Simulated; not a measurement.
**TiNi: one candidate structure**

Where does TiNi go from the start given, structure listed in a database for this formula (P-1, No. 2)?

Program: an electronic-structure code. Level of theory: DFT PBE, scalar-relativistic, plane waves, PAW. These are calculated values, not measurements.

### 1 Starting point

It takes space group P-1 (No. 2, triclinic). Conventional cell: a = 2.800 Å, b = 4.171 Å, c = 4.671 Å, α = 90.11°, β = 95.55°, γ = 90.02°. Ti (site symmetry 1) is surrounded by 7 Ni at 2.52 to 2.65 Å and 4 Ti at 2.80 to 2.92 Å. Around Ni (site symmetry 1) lie 7 Ti at 2.52 to 2.65 Å and 4 Ni at 2.66 to 2.80 Å.

Structure file:

```xyz
4
Lattice="2.7999 0.0000 0.0000 -0.0013 4.1711 0.0000 -0.4519 -0.0091 4.6491" Properties=species:S:1:pos:R:3 pbc="T T T"
Ti    0.8971    1.0382    3.3086
Ti    1.4496    3.1238    1.3404
Ni    2.3688    3.1231    3.8213
Ni   -0.0221    1.0389    0.8278
```

### 2 Probe: one point at the start

input.yaml

```yaml
crystal:
  lattice:
    - [2.799886, 0.0, 0.0]
    - [-0.001309, 4.1710899291, 0.0]
    - [-0.451859, -0.0090649934, 4.6490631623]
  atoms:
    - { symbol: Ti, position: [0.435392, 0.250447, 0.711678] }
    - { symbol: Ti, position: [0.564608, 0.749553, 0.288322] }
    - { symbol: Ni, position: [0.979041, 0.75054, 0.821953], spin: 2.0 }
    - { symbol: Ni, position: [0.020959, 0.24946, 0.178047], spin: 2.0 }
basis:
  ecutwfc: 420
kpoints:
  mp_grid: { grid: [6, 4, 4] }
hamiltonian:
  xc: pbe
scf:
  occupations: { method: gaussian, width: 0.1 }
  lower_state_search: "off"
output:
  forces: true
  stress: true
  eigenvalues: true
  populations: true
magnetization:
  spin_polarized: true
```

Command:

```
$ dft run input.yaml --threads 4 --pin off --max-ram 10240MiB --backend cpu --events-out ev --progress --plain --runs-dir out
```

Output, shortened:

```text
Warning: RAYON_NUM_THREADS=4 ignored (pool sized by the plan → 4); use --threads N
[...]
Pseudopotentials: kind: paw
Pseudopotential: Ti, paw, valence charge 12, recommended cutoff 420 eV (normal), Ti.paw
Pseudopotential: Ni, paw, valence charge 18, recommended cutoff 420 eV (normal), Ni.paw
Functional definition: PBE
[...]
Crystal: 4 atoms, lattice volume = 54.294 Å³
Basis set: ecut = 420 eV, 1061 PW (Γ), exchange–correlation on 40×60×64 points (8 copies of the dense FFT grid, shifted against one another)
Bands: 39, of which v1, the nominal top of the filled ones, is band 30 counted from 1 (29 counted from 0)
Symmetry: 2 space group operations
Space group: P-1 (ITA 2), of the structure as read, at distance tolerance 3.8e-5 Å
Magnetic group: BNS 2.4 (UNI 4), of the structure as read, at distance tolerance 3.8e-5 Å
k-points: 52 of 96
[...]
WARN: the starting moments were not kept: the SCF closed with an absolute magnetisation of 3.0e-5 μB, where they sum to 4 μB in size (2 sites). That is at most 0.1 of that sum. Measured as dr2_m measures the in/out step, that magnetisation stands 2.2e-10 eV from none, at or under the [...]
Free energy (F): -16680.382748 eV
[...]
E sigma→0 (E₀):  -16680.372881 eV
Entropy (-TS):   -0.019735 eV (-4.934 meV/atom)
Fermi energy:    15.981015 eV
[...]
--- Forces (eV/Å), atoms counted from 1 ---
  atom   1  Ti    -0.02783075    -0.00863501     0.21503699
  atom   2  Ti     0.02783075     0.00863501    -0.21503699
  atom   3  Ni    -0.04966378    -0.01460450     0.08899560
  atom   4  Ni     0.04966378     0.01460450    -0.08899560
[...]
--- Stress (GPa, compression-positive) ---
        2.451784       0.006072      -0.236180
        0.006072      -0.464220       0.156275
       -0.236180       0.156275      -1.142993
  P = ⅓ Tr σ = 0.2815 GPa (2.815 kbar)
--- Band table (eV; the first three rows and the last of 104) ---
[...]
--- Löwdin populations: 4 sites ---
  site symbol       q [e]    m [muB]
     0     Ti     11.8735    -0.0000
     1     Ti     11.8735    -0.0000
     2     Ni     17.7734    -0.0000
     3     Ni     17.7734    -0.0000
  spilling = 0.011772 (of n_electrons = 60.000000)
```

It took 3.5 s on 4 threads of Intel Xeon 6975P-C (Granite Rapids), shared host; peak memory 0.51 GiB.

By site:

```csv
atom,Löwdin electrons
Ti1,11.87
Ti2,11.87
Ni3,17.77
Ni4,17.77
```

The Löwdin counts miss 0.71 of the 60 electrons, which the atomic orbitals do not span, so they are no charges.

From the probe: pressure 0.3 GPa, largest force 0.22 eV/Å, gap on this mesh none (metal). The gap decides the next run's mesh: 16×12×10 points.

(Continued in part 2 of 2.)
